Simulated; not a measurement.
# In²⁺ in [Kr] 4d10 5s1: an all-electron calculation

Wanted: eigenvalues, radial structure and energy terms of the indium ion In2+.

Method: scalar-relativistic Kohn-Sham, r2SCAN, spin-unpolarised, spherical densities, finite nucleus. Code: a radial shooting solver on a logarithmic mesh, Libxc functionals.

### 1 Starting point

```
element            : indium (Z = 49)
charge             : +2
electrons          : 47
configuration      : [Kr] 4d10 5s1
nuclear rms radius : 4.6156 fm
```

The outer shells:

In²⁺
```
[Kr] core
4d [↑↓][↑↓][↑↓][↑↓][↑↓]
5s [↑ ]
```

### 2 The run

The run's settings:

```text
Z 49
configuration [Kr] 4d10 5s1 5p0 6s0
relativity scalar-relativistic
functional r2scan,r2scan
spin unpolarised
nucleus finite rms 4.6156 fm
c 137.035999084
```

Launch:

```bash
$ python run_ks.py task.json out
```

The same process makes all the runs of this session.

Q: Predict the outcome of this run.

**Answer**, as computed:

```
                        quantity                value
                    total energy  -5881.40128 hartree
exchange-correlation share of it               2.71 %
                            −T/E               1.0423
          highest occupied level       5s, -23.404 eV
    most extended occupied level  5s, <r> = 2.34 bohr
 radius at density 0.001 e/bohr³            3.56 bohr
    maxima of the radial density                    4
         ionisation energy, NIST     28.044 (exp.) eV
```

**Reading.** 5 principal shells are occupied and 4 maxima appear in the radial density; where shells overlap, one shows as a shoulder or not at all. −T/E is 1.042: with relativity the kinetic term as defined here no longer equals −E. Minus the highest eigenvalue, 23.404 eV, is 83 % of the tabulated ionisation energy (28.044 eV); the potential of a semilocal functional falls off too fast, so its top eigenvalue is too shallow. Spin polarisation and multiplet splitting are left out.

**Sources of the measured values.**

NIST reports: ionisation energy of In²⁺ 28.0441 eV.

Run time: the run behind this took 0.15 s (wall time) on one thread (processor not recorded).
